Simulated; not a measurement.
# GeH5 (doublet): one geometry, many settings at distance H1–H2 along a hydrogen transfer = 0.849 Å

What do other methods and options give for GeH5 (doublet) at this geometry, and how long do they take?

Computed with an electronic-structure code, Gaussian basis. Level: the settings change from run to run.

8 further runs of the same task are left out: 7 that didn't finish, 1 set aside as unsound or not needed.

## 1. The system

The geometry derives from fragments relaxed apart (PBE0/def2-TZVP) and kept rigid, so it is no stationary point. A hydrogen atom is moved between rigid fragments. No spin-orbit coupling is included. The filled d shell of Ge may be among the frozen orbitals whatever the setting's name suggests; the logs give the count.

6 atoms, charge 0, spin multiplicity 2.

Atoms are counted from 1 here; the program's logs count them from 0.

Bond lengths: H1–H2 0.849 Å, H2–Ge3 1.790 Å, Ge3–H4 1.539 Å, Ge3–H5 1.539 Å, Ge3–H6 1.539 Å. Angles: H1–H2–Ge3 180.0°, H2–Ge3–H4 107.7°, H2–Ge3–H5 107.7°, H2–Ge3–H6 107.7°, H4–Ge3–H5 111.2°, H4–Ge3–H6 111.2°, H5–Ge3–H6 111.2°.

## 2. MP2 on UHF/def2-SVP

File in.yaml:

```yaml
crystal:
  periodic: [false, false, false]
  atoms:
    - {symbol: H, position_ang: [-2.599775, 0.000000, -0.000001]}
    - {symbol: H, position_ang: [-1.750775, 0.000000, -0.000001]}
    - {symbol: Ge, position_ang: [0.039225, 0.000000, 0.000000]}
    - {symbol: H, position_ang: [0.507893, -1.465915, 0.000000]}
    - {symbol: H, position_ang: [0.507894, 0.732957, -1.269519]}
    - {symbol: H, position_ang: [0.507893, 0.732957, 1.269520]}
basis:
  gaussian: {orbitals: def2-SVP, point_charges: [{charge: -1.00, position_ang: [3.586, 0.093, -0.699]}]}
magnetization: {spin_polarized: true, initial_magnetization: 1}
correlation: {method: mp2, electrons: outside_noble_gas}
output: {forces: true}
```

Run with:

```console
dft run in.yaml --threads 1 --pin off --events-out ev --progress --plain --max-ram 2393MiB
```

Standard output:

```text
Functional definition: HF
  name "HF"
  cite "Fock, Z. Phys. 61, 126 (1930) doi:10.1007/BF01340294"
  parent pbe
  exchange = exact_x
  correlation = 0
573 factors; integrals over basis functions are off by at most 1.4e-3 eV
mean field evaluation 1: about -56541.9529 eV, gradient 8.0e0 eV
mean field evaluation 2: about -56541.9534 eV, gradient 8.0e0 eV
mean field evaluation 4: about -56542.6538 eV, gradient 1.7e0 eV
mean field evaluation 8: about -56542.6759 eV, gradient 2.1e-4 eV
mean field -56542.67566613 eV, -2077.9050047282 hartree, gradient 2.0e-6 eV, S^2 0.769806; 0 other end points of the search recorded, 0 dependent functions left out
14 core orbitals not correlated: weight in the atoms' cores, before any rotation towards them, 1.000 or more for the frozen orbitals, at most 0.000 for the correlated occupied ones
reference -56542.67566613 eV, -2077.9050047282 hartree; 5, 4 occupied and 38, 39 virtual orbitals, 573 factors
second order -3.36193918 eV of doubles, -0.00000000 eV of singles
the calculation of the forces begins
Total energy: -56546.03760531 eV, -2078.0285537141 hartree
Atom 0 at    -2.599775     0.000000    -0.000001 Å, force    -0.626073     0.002116    -0.010930 eV/Å
Atom 1 at    -1.750775     0.000000    -0.000001 Å, force    -0.701886    -0.005701     0.035249 eV/Å
Atom 2 at     0.039225     0.000000     0.000000 Å, force     1.921486     0.035653    -0.243100 eV/Å
Atom 3 at     0.507893    -1.465915     0.000000 Å, force    -0.115122     0.033549     0.044974 eV/Å
Atom 4 at     0.507894     0.732957    -1.269519 Å, force    -0.150413    -0.037876     0.097785 eV/Å
Atom 5 at     0.507893     0.732957     1.269520 Å, force    -0.091510    -0.021197     0.020210 eV/Å
Dipole moment:     0.400266     0.010579    -0.062738 e Å
```

Run time: 1.6 s. Hardware: 1 thread of Intel Xeon Platinum 8259CL at 2.50GHz, shared host.

From the report: ⟨S²⟩ of the determinant 0.770 (pure doublet: 0.75).

## 3. BCCD on ROHF/cc-pVDZ

in.yaml, as its differences from that of step 2:

```diff
@@ -10,5 +10,5 @@
 basis:
-  gaussian: {orbitals: def2-SVP, point_charges: [{charge: -1.00, position_ang: [3.586, 0.093, -0.699]}]}
-magnetization: {spin_polarized: true, initial_magnetization: 1}
-correlation: {method: mp2, electrons: outside_noble_gas}
-output: {forces: true}
+  gaussian: {orbitals: cc-pVDZ}
+magnetization: {spin_polarized: false, initial_magnetization: 1}
+correlation: {method: bccd, electrons: outside_noble_gas}
+accuracy: high
```

The command is unchanged.

Standard output, cut to the lines that bear on the results:

```text
Functional definition: HF
  name "HF"
  cite "Fock, Z. Phys. 61, 126 (1930) doi:10.1007/BF01340294"
  parent pbe
[...]
1120 factors; integrals over basis functions are off by at most 4.6e-9 eV
[...]
mean field -56548.56581225 eV, -2078.1214636055 hartree, gradient 9.1e-8 eV, S^2 0.750000; 0 other end points of the search recorded, 0 dependent functions left out
14 core orbitals not correlated: weight in the atoms' cores, before any rotation towards them, 0.999 or more for the frozen orbitals, at most 0.000 for the correlated occupied ones
reference -56548.56581225 eV, -2078.1214636055 hartree; 5, 4 occupied and 33, 34 virtual orbitals, 1120 factors
second order -3.46129815 eV of doubles, -0.07586544 eV of singles
cycle   1  -4.22526935 eV  change   -6.9e-1 eV  update   6.0e-2
[...]
cycle  21  -4.45972821 eV  change  -1.2e-10 eV  update  5.4e-10
Total energy: -56553.02554045 eV, -2078.2853555942 hartree
```

It took 4.6 s on 1 thread of Intel Xeon Platinum 8259CL at 2.50GHz, shared host.

From the report: correlation -4.4597 eV; largest double amplitude 0.04.

## 4. BCCD(T) on ROHF/cc-pVDZ

in.yaml, as its differences from that of step 3:

```diff
@@ -12,3 +12,3 @@
 magnetization: {spin_polarized: false, initial_magnetization: 1}
-correlation: {method: bccd, electrons: outside_noble_gas}
-accuracy: high
+correlation: {method: bccd_t, electrons: valence}
+output: {forces: true}
```

Same command.

Standard output, cut to the lines that bear on the results:

```text
Functional definition: HF
  name "HF"
  cite "Fock, Z. Phys. 61, 126 (1930) doi:10.1007/BF01340294"
  parent pbe
[...]
541 factors; integrals over basis functions are off by at most 9.4e-4 eV
[...]
mean field -56548.56570245 eV, -2078.1214595707 hartree, gradient 1.1e-6 eV, S^2 0.750000; 0 other end points of the search recorded, 0 dependent functions left out
9 core orbitals not correlated: weight in the atoms' cores, before any rotation towards them, 1.000 or more for the frozen orbitals, at most 0.000 for the correlated occupied ones
reference -56548.56570245 eV, -2078.1214595707 hartree; 10, 9 occupied and 33, 34 virtual orbitals, 541 factors
second order -4.02377041 eV of doubles, -0.07815172 eV of singles
cycle   1  -4.75831861 eV  change   -6.5e-1 eV  update   6.2e-2
[...]
cycle  10  -5.00812536 eV  change    3.4e-7 eV  update   2.3e-6
perturbative correction -0.11561133 eV, -0.0042486380 hartree
[...]
Total energy: -56553.68943915 eV, -2078.3097534212 hartree
Atom 0 at    -2.599775     0.000000    -0.000001 Å, force    -0.260484    -0.000000    -0.000000 eV/Å
Atom 1 at    -1.750775     0.000000    -0.000001 Å, force    -1.143076     0.000000    -0.000001 eV/Å
Atom 2 at     0.039225     0.000000     0.000000 Å, force     1.223317    -0.000004     0.000001 eV/Å
Atom 3 at     0.507893    -1.465915     0.000000 Å, force     0.060080    -0.004837     0.000000 eV/Å
Atom 4 at     0.507894     0.732957    -1.269519 Å, force     0.060081     0.002421    -0.004191 eV/Å
Atom 5 at     0.507893     0.732957     1.269520 Å, force     0.060081     0.002421     0.004191 eV/Å
Dipole moment:    -0.004211     0.000000    -0.000000 e Å
```

Run time: 12 s. Hardware: 1 thread of Intel Xeon Platinum 8259CL at 2.50GHz, shared host; peak memory 0.28 GiB.

From the report: correlation -5.1237 eV; largest double amplitude 0.04.

## 5. All runs side by side

Where basis and cores are those of an earlier UCCSDT(Q)/cc-pVDZ run (-56553.1286 eV), and the state is the same kind, the miss against it is given.

| level | correlated | functions | energy (eV) | from UCCSDT(Q) (meV) | time |
| --- | --- | --- | --- | --- | --- |
| MP2 on UHF/def2-SVP (beside a point charge) | outside noble gas | 57 | -56546.0376 |  | 1.6 s |
| BCCD on ROHF/cc-pVDZ | outside noble gas | 52 | -56553.0255 | 103.1 | 4.6 s |
| BCCD(T) on ROHF/cc-pVDZ | valence | 52 | -56553.6894 |  | 12 s |

## 6. Summary of results

```
quantity                                               value
    runs                                                   3
quickest  MP2 on UHF/def2-SVP (beside a point charge), 1.6 s
 slowest                       BCCD(T) on ROHF/cc-pVDZ, 12 s
```

What this shows: Total energies in different bases, with other cores or another treatment of relativity can't be set against each other. BCCD(T) on ROHF/cc-pVDZ took 8 times as long as MP2 on UHF/def2-SVP (beside a point charge); the jobs differ in more than the method.
